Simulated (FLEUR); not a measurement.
# HfTaCN (R3m) in FLEUR: further runs

The runs below take HfTaCN through band structure, equation of state, with LDA.

Program: FLEUR MaX-R8.1 (later development tree). These are calculated values, not measurements. Logs are shortened: lines on timing, memory, paths and dates and some standing lists are left out, and cuts for length are marked.

### Step 1. The structure

The structure is trigonal, space group R3m (No. 160). Conventional cell: a = 3.194 Å, b = 3.194 Å, c = 15.716 Å, α = 90.00°, β = 90.00°, γ = 120.00°. Around Ta (site symmetry 3m) lie 3 C at 2.21 Å and 3 N at 2.28 Å. Around Hf (site symmetry 3m) lie 3 C at 2.26 Å and 3 N at 2.30 Å. N (site symmetry 3m) is surrounded by 3 Ta at 2.28 Å and 3 Hf at 2.30 Å. C (site symmetry 3m) has 3 Ta at 2.21 Å and 3 Hf at 2.26 Å as nearest neighbours.

The cell comes from a database or a generator and needn't be the stable form of this composition.

### Step 2. Band structure, LDA

Input file inp.xml:

```xml
<?xml version="1.0" encoding="UTF-8" standalone="no"?>
<fleurInput fleurInputVersion="0.39">
   <comment>
      HfTaCN                                                                                              
   </comment>
   <calculationSetup>
      <cutoffs Kmax="4.86" Gmax="15.1" GmaxXC="15.1" numbands="0"/>
      <scfLoop itmax="60" minDistance="0.00001" maxIterBroyd="15" imix="Anderson" alpha="0.05" precondParam="0.0" spinf="2.0" sdNocoIR="T"/>
      <coreElectrons ctail="T" frcor="F" kcrel="0" coretail_lmax="0"/>
      <xcFunctional name="vwn" relativisticCorrections="F"/>
      <magnetism jspins="1"/>
      <soc l_soc="F" theta="0.0" phi="0.0" spav="F"/>
      <expertModes spex="0" secvar="F"/>
      <geometryOptimization l_f="F" forcealpha="1.0" forcemix="BFGS" epsdisp="0.00001" epsforce="0.00001"/>
      <ldaU l_linMix="F" mixParam="0.05" spinf="1.0"/>
   </calculationSetup>
   <cell>
      <bzIntegration valenceElectrons="62.0" mode="hist" fermiSmearingEnergy="0.00183747">
         <kPointListSelection listName="default-1"/>
         <!-- k-points included here -->
         <xi:include xmlns:xi="http://www.w3.org/2001/XInclude" href="kpts.xml"> </xi:include>
      </bzIntegration>
      <!-- symmetry operations included here -->
      <xi:include xmlns:xi="http://www.w3.org/2001/XInclude" href="sym.xml"> </xi:include>
      <bulkLattice scale="1.0">
         <bravaisMatrix>
[... 65 lines left out ...]
   </atomSpecies>
   <atomGroups>
      <atomGroup species="Tantalum (Ta)">
         <relPos label="                   1">.2536610000 .2536610000 .2536610000</relPos>
         <force calculate="T" relaxXYZ="TTT"/>
      </atomGroup>
      <atomGroup species="Hafnium (Hf)">
         <relPos label="                   2">-.2529230000 -.2529230000 -.2529230000</relPos>
         <force calculate="T" relaxXYZ="TTT"/>
      </atomGroup>
      <atomGroup species="Nitrogen (N)">
         <relPos label="                   3">-.4982640000 -.4982640000 -.4982640000</relPos>
         <force calculate="T" relaxXYZ="TTT"/>
      </atomGroup>
      <atomGroup species="Carbon (C)">
         <relPos label="                   4">-.0024740000 -.0024740000 -.0024740000</relPos>
         <force calculate="T" relaxXYZ="TTT"/>
      </atomGroup>
   </atomGroups>
   <output dos="F" band="F" slice="F">
      <checks vchk="F" cdinf="F"/>
      <bandDOS minEnergy="-.5*Htr" maxEnergy="0.5*Htr" sigma="0.015" storeEVData="T"/>
      <vacuumDOS vacdos="F" integ="F" star="F" nstars="0" locx1="0.0" locy1="0.0" locx2="0.0" locy2="0.0" nstm="0" tworkf="0.0"/>
      <unfoldingBand unfoldBand="F" supercellX="1" supercellY="1" supercellZ="1"/>
      <plotting iplot="0" polar="F">
         <plot TwoD="T" vec1="  1.0  0.0  0.0" vec2="  0.0  1.0  0.0" vec3="  0.0  0.0  1.0" zero="  0.0  0.0  0.0" file="plot"/>
      </plotting>
      <chargeDensitySlicing numkpt="0" minEigenval="0.0" maxEigenval="0.0" nnne="0" pallst="F"/>
      <specialOutput eonly="F"/>
      <moessbauerParams electricFieldGradient="T" isomerShift="T" coreHyperfine="T" valenceHyperfine="T"/>
      <magneticCircularDichroism mcd="F" energyLo="-10.0" energyUp="0.0"/>
   </output>
  <!-- We include the file relax.xml here to enable relaxations (see documentation) -->
  <xi:include xmlns:xi="http://www.w3.org/2001/XInclude" href="relax.xml"> <xi:fallback/> </xi:include>
</fleurInput>
```

Input file crystal.txt:

```
HfTaCN
&input cartesian=F /
1.5969572348  0.9220036894  5.2386643376
-1.5969572348  0.9220036894  5.2386643376
0.0000000000  -1.8440073788  5.2386643376
1.8897261246
1.0 1.0 1.0

4
73 0.2536610000  0.2536610000  0.2536610000
72 0.7470770000  0.7470770000  0.7470770000
7 0.5017360000  0.5017360000  0.5017360000
6 0.9975260000  0.9975260000  0.9975260000

&kpt div1=10 div2=10 div3=10 gamma=T /
```

Input file inp.xml (bands):

```
<?xml version="1.0" encoding="UTF-8" standalone="no"?>
<fleurInput fleurInputVersion="0.39">
   <comment>
      HfTaCN                                                                                              
   </comment>
   <calculationSetup>
      <cutoffs Kmax="4.86" Gmax="15.1" GmaxXC="15.1" numbands="0"/>
      <scfLoop itmax="60" minDistance="0.00001" maxIterBroyd="15" imix="Anderson" alpha="0.05" precondParam="0.0" spinf="2.0" sdNocoIR="T"/>
      <coreElectrons ctail="T" frcor="F" kcrel="0" coretail_lmax="0"/>
      <xcFunctional name="vwn" relativisticCorrections="F"/>
      <magnetism jspins="1"/>
      <soc l_soc="F" theta="0.0" phi="0.0" spav="F"/>
      <expertModes spex="0" secvar="F"/>
      <geometryOptimization l_f="F" forcealpha="1.0" forcemix="BFGS" epsdisp="0.00001" epsforce="0.00001"/>
      <ldaU l_linMix="F" mixParam="0.05" spinf="1.0"/>
   </calculationSetup>
   <cell>
      <bzIntegration valenceElectrons="62.0" mode="hist" fermiSmearingEnergy="0.00183747">
         <kPointListSelection listName="path-1"/>
         <!-- k-points included here -->
         <xi:include xmlns:xi="http://www.w3.org/2001/XInclude" href="kpts.xml"> </xi:include>
      </bzIntegration>
      <!-- symmetry operations included here -->
      <xi:include xmlns:xi="http://www.w3.org/2001/XInclude" href="sym.xml"> </xi:include>
      <bulkLattice scale="1.0">
         <bravaisMatrix>
[... 64 lines left out ...]
      </species>
   </atomSpecies>
   <atomGroups>
      <atomGroup species="Tantalum (Ta)">
         <relPos label="                   1">.2536610000 .2536610000 .2536610000</relPos>
         <force calculate="T" relaxXYZ="TTT"/>
      </atomGroup>
      <atomGroup species="Hafnium (Hf)">
         <relPos label="                   2">-.2529230000 -.2529230000 -.2529230000</relPos>
         <force calculate="T" relaxXYZ="TTT"/>
      </atomGroup>
      <atomGroup species="Nitrogen (N)">
         <relPos label="                   3">-.4982640000 -.4982640000 -.4982640000</relPos>
         <force calculate="T" relaxXYZ="TTT"/>
      </atomGroup>
      <atomGroup species="Carbon (C)">
         <relPos label="                   4">-.0024740000 -.0024740000 -.0024740000</relPos>
         <force calculate="T" relaxXYZ="TTT"/>
      </atomGroup>
   </atomGroups>
   <output dos="F" band="T" slice="F">
      <checks vchk="F" cdinf="F"/>
      <bandDOS minEnergy="-.5*Htr" maxEnergy="0.5*Htr" sigma="0.015" storeEVData="T"/>
      <vacuumDOS vacdos="F" integ="F" star="F" nstars="0" locx1="0.0" locy1="0.0" locx2="0.0" locy2="0.0" nstm="0" tworkf="0.0"/>
      <unfoldingBand unfoldBand="F" supercellX="1" supercellY="1" supercellZ="1"/>
      <plotting iplot="0" polar="F">
         <plot TwoD="T" vec1="  1.0  0.0  0.0" vec2="  0.0  1.0  0.0" vec3="  0.0  0.0  1.0" zero="  0.0  0.0  0.0" file="plot"/>
      </plotting>
      <chargeDensitySlicing numkpt="0" minEigenval="0.0" maxEigenval="0.0" nnne="0" pallst="F"/>
      <specialOutput eonly="F"/>
      <moessbauerParams electricFieldGradient="T" isomerShift="T" coreHyperfine="T" valenceHyperfine="T"/>
      <magneticCircularDichroism mcd="F" energyLo="-10.0" energyUp="0.0"/>
   </output>
  <!-- We include the file relax.xml here to enable relaxations (see documentation) -->
  <xi:include xmlns:xi="http://www.w3.org/2001/XInclude" href="relax.xml"> <xi:fallback/> </xi:include>
</fleurInput>
```

Potentials or basis: all-electron, FLAPW.

On the command line:

```
> inpgen -f crystal.txt -profile fastHighL
> # inp.xml edited to the form shown
> fleur_MPI
> fleur_MPI   # second run, on inp.xml (bands)
```

Standard output:

```text
Welcome to FLEUR        (www.flapw.de)
      MaX-Release 8.1          (www.max-centre.eu)

 ========== k-point set info ==========
 Selected k-point list: default-1
 k-point list type: mesh
 10 x 10 x 10
 Number of k points: 116

 ------------Calculation Setup---------------------------
 Number of MPI-tasks      :            1
 Number of PE/node        :            1
 Number of OMP-threads    :            1
 Most efficient MPI parallelization for:
           1           2           4          29          58         116
 Additional eigenvalue parallelization possible
 Number of basis functions:          733
 Approximate size of matrices (H+S) per k-point:         0.016 GB
 --------------------------------------------------------
 Iteration:     1   Distance:      27.23270690 me/bohr^3
 Iteration:     2   Distance:      22.98289469 me/bohr^3
 Iteration:     3   Distance:       8.86404612 me/bohr^3
 Iteration:     4   Distance:       7.08748604 me/bohr^3
 Iteration:     5   Distance:       4.75720965 me/bohr^3
 Iteration:     6   Distance:       2.28208793 me/bohr^3
 Iteration:     7   Distance:       1.93177187 me/bohr^3
 Iteration:     8   Distance:       0.39685229 me/bohr^3
 Iteration:     9   Distance:       0.26224344 me/bohr^3
 Iteration:    10   Distance:       0.22950925 me/bohr^3
[... 4 lines left out ...]
 Iteration:    15   Distance:       0.00312925 me/bohr^3
 Iteration:    16   Distance:       0.00281071 me/bohr^3
 Iteration:    17   Distance:       0.00182800 me/bohr^3
 Iteration:    18   Distance:       0.00072852 me/bohr^3
 Iteration:    19   Distance:       0.00031322 me/bohr^3
 Iteration:    20   Distance:       0.00013599 me/bohr^3
 Iteration:    21   Distance:       0.00005366 me/bohr^3
 Iteration:    22   Distance:       0.00004528 me/bohr^3
 Iteration:    23   Distance:       0.00001115 me/bohr^3
 Iteration:    24   Distance:       0.00000452 me/bohr^3

 ********************************************************************
 Run finished successfully
 Stop message:
   all done
 ********************************************************************
```

It took 19 min on 1 thread of Arm Neoverse V2, shared host; peak memory 0.18 GiB.

Results:

```yaml
Free_energy: -838061.1241 eV
Band_gap_along_the_path: none (metal or under the smearing width)
Valence_electrons_inside_the_program's_atomic_spheres: Ta 24.53; Hf 23.84; N 3.94; C 2.39 (radii Ta 2.39, Hf 2.47, N 1.6, C 1.48 bohr)
```

Levels at the corners of the path, in eV from the Fermi level:
```tsv
point	band 27	band 28	band 29	band 30	band 31	band 32	band 33	band 34	band 35	band 36
Γ	-5.58	-1.76	-1.60	-1.60	-0.77	-0.77	-0.69	1.39	1.39	3.37
L	-5.40	-4.84	-4.45	-3.70	-1.14	0.33	2.88	3.13	4.81	4.92
B1	-5.41	-4.93	-4.61	-4.00	0.23	0.62	2.15	3.48	4.00	4.03
B	-5.41	-4.93	-4.61	-4.00	0.23	0.62	2.15	3.48	4.00	4.03
Z	-4.76	-4.76	-3.70	-3.70	0.21	0.21	0.46	1.00	1.80	1.80
Γ	-5.58	-1.76	-1.60	-1.60	-0.77	-0.77	-0.69	1.39	1.39	3.37
X	-5.40	-4.97	-4.59	-4.02	0.21	1.32	1.56	3.54	3.69	4.22
Q	-5.40	-4.97	-4.59	-4.02	0.21	1.32	1.56	3.54	3.69	4.22
F	-5.61	-4.43	-3.91	-2.50	-2.40	2.67	2.95	3.43	3.56	4.34
P1	-5.50	-4.67	-3.98	-2.60	-2.40	2.50	2.65	3.16	3.60	4.79
Z	-4.76	-4.76	-3.70	-3.70	0.21	0.21	0.46	1.00	1.80	1.80
L	-5.40	-4.84	-4.45	-3.70	-1.14	0.33	2.88	3.13	4.81	4.92
P	-5.50	-4.67	-3.98	-2.60	-2.40	2.50	2.65	3.16	3.60	4.79
```

Core levels (eV from the Fermi level):
```csv
atom,levels
1 Ta,"1s1/2 -67218.7, 2s1/2 -11539.3, 2p1/2 -11030.7, 2p3/2 -9761.8, 3s1/2 -2639.7, 3p1/2 -2413.4, 3p3/2 -2140.2, 4s1/2 -534.2, 3d3/2 -1757.0, 3d5/2 -1697.5, 4p1/2 -441.0, 4p3/2 -377.8, 4d3/2 -224.4, 4d5/2 -212.8"
2 Hf,"1s1/2 -65140.9, 2s1/2 -11130.6, 2p1/2 -10633.4, 2p3/2 -9442.7, 3s1/2 -2531.9, 3p1/2 -2311.1, 3p3/2 -2056.0, 4s1/2 -505.6, 3d3/2 -1681.1, 3d5/2 -1625.4, 4p1/2 -415.2, 4p3/2 -356.6, 4d3/2 -207.7, 4d5/2 -197.0"
3 N,1s1/2 -374.2
4 C,1s1/2 -262.7
```

Caveat: spin-orbit coupling is left out, which moves the levels of the heavy elements.

### Step 3. Equation of state, LDA, 10.88 Å³/atom (volume scaled by 0.94)

Changes to inp.xml since step 2:

```diff
@@ -6,3 +6,3 @@
    <calculationSetup>
-      <cutoffs Kmax="4.86" Gmax="15.1" GmaxXC="15.1" numbands="0"/>
+      <cutoffs Kmax="5.03" Gmax="15.6" GmaxXC="15.6" numbands="0"/>
       <scfLoop itmax="60" minDistance="0.00001" maxIterBroyd="15" imix="Anderson" alpha="0.05" precondParam="0.0" spinf="2.0" sdNocoIR="T"/>
@@ -24,3 +24,3 @@
       <xi:include xmlns:xi="http://www.w3.org/2001/XInclude" href="sym.xml"> </xi:include>
-      <bulkLattice scale="1.0">
+      <bulkLattice scale="0.9795861087">
          <bravaisMatrix>
@@ -34,3 +34,3 @@
       <species name="Tantalum (Ta)" element="Ta" atomicNumber="73">
-         <mtSphere radius="2.39" gridPoints="791" logIncrement="0.017"/>
+         <mtSphere radius="2.31" gridPoints="791" logIncrement="0.017"/>
          <atomicCutoffs lmax="10" lnonsphr="10"/>
@@ -49,3 +49,3 @@
       <species name="Hafnium (Hf)" element="Hf" atomicNumber="72">
-         <mtSphere radius="2.47" gridPoints="817" logIncrement="0.016"/>
+         <mtSphere radius="2.4" gridPoints="817" logIncrement="0.016"/>
          <atomicCutoffs lmax="10" lnonsphr="10"/>
@@ -64,3 +64,3 @@
       <species name="Nitrogen (N)" element="N" atomicNumber="7">
-         <mtSphere radius="1.6" gridPoints="529" logIncrement="0.02"/>
+         <mtSphere radius="1.55" gridPoints="529" logIncrement="0.02"/>
          <atomicCutoffs lmax="8" lnonsphr="8"/>
@@ -78,3 +78,3 @@
       <species name="Carbon (C)" element="C" atomicNumber="6">
-         <mtSphere radius="1.48" gridPoints="489" logIncrement="0.021"/>
+         <mtSphere radius="1.43" gridPoints="489" logIncrement="0.021"/>
          <atomicCutoffs lmax="8" lnonsphr="8"/>
```

Potentials or basis: all-electron, FLAPW.

On the command line:

```
> inpgen -f crystal.txt -profile fastHighL
> # inp.xml edited to the form shown
> fleur_MPI
```

Wall time 20 min (1 thread of Arm Neoverse V2, shared host); peak memory 0.19 GiB.

Results (log left out):

| Property | Result |
| --- | --- |
| Free energy | -838061.2169 eV |
| Band gap on the k mesh | none (metal or under the smearing width) |
| Valence electrons inside the program's atomic spheres | Ta 24.36; Hf 23.74; N 3.82; C 2.29 (radii Ta 2.31, Hf 2.4, N 1.55, C 1.43 bohr) |

### Step 4. Equation of state, LDA, 11.11 Å³/atom (volume scaled by 0.96)

Changes to inp.xml since step 3:

```diff
@@ -24,3 +24,3 @@
       <xi:include xmlns:xi="http://www.w3.org/2001/XInclude" href="sym.xml"> </xi:include>
-      <bulkLattice scale="0.9795861087">
+      <bulkLattice scale="0.9864848297">
          <bravaisMatrix>
```

On the command line:

```
> inpgen -f crystal.txt -profile fastHighL
> # inp.xml edited to the form shown
> fleur_MPI
```

It took 20 min on 1 thread of Arm Neoverse V2, shared host; peak memory 0.19 GiB.

Results (log left out):

- Free energy: -838061.2221 eV
- Band gap on the k mesh: none (metal or under the smearing width)
- Valence electrons inside the program's atomic spheres: Ta 24.32; Hf 23.70; N 3.80; C 2.27 (radii Ta 2.31, Hf 2.4, N 1.55, C 1.43 bohr)

### Step 5. Equation of state, LDA, 11.57 Å³/atom

Changes to inp.xml since step 4:

```diff
@@ -24,3 +24,3 @@
       <xi:include xmlns:xi="http://www.w3.org/2001/XInclude" href="sym.xml"> </xi:include>
-      <bulkLattice scale="0.9864848297">
+      <bulkLattice scale="1.0000000000">
          <bravaisMatrix>
```

On the command line:

```
> inpgen -f crystal.txt -profile fastHighL
> # inp.xml edited to the form shown
> fleur_MPI
```

Run time: 24 min. Hardware: 1 thread of Arm Neoverse V2, shared host; peak memory 0.19 GiB.

Results (log left out):

```yaml
Free_energy: -838061.1239 eV
Band_gap_on_the_k_mesh: none (metal or under the smearing width)
Valence_electrons_inside_the_program's_atomic_spheres: Ta 24.25; Hf 23.61; N 3.77; C 2.24 (radii Ta 2.31, Hf 2.4, N 1.55, C 1.43 bohr)
```

### Step 6. Equation of state, LDA, 12.03 Å³/atom (volume scaled by 1.04)

Changes to inp.xml since step 5:

```diff
@@ -24,3 +24,3 @@
       <xi:include xmlns:xi="http://www.w3.org/2001/XInclude" href="sym.xml"> </xi:include>
-      <bulkLattice scale="1.0000000000">
+      <bulkLattice scale="1.0131594038">
          <bravaisMatrix>
```

Potentials or basis: all-electron, FLAPW.

On the command line:

```
> inpgen -f crystal.txt -profile fastHighL
> # inp.xml edited to the form shown
> fleur_MPI
```

Run time: 25 min. Hardware: 1 thread of Arm Neoverse V2, shared host; peak memory 0.19 GiB.

It converged, with:

* Free energy: -838060.9048 eV
* Band gap on the k mesh: none (metal or under the smearing width)
* Valence electrons inside the program's atomic spheres: Ta 24.19; Hf 23.54; N 3.74; C 2.20 (radii Ta 2.31, Hf 2.4, N 1.55, C 1.43 bohr)
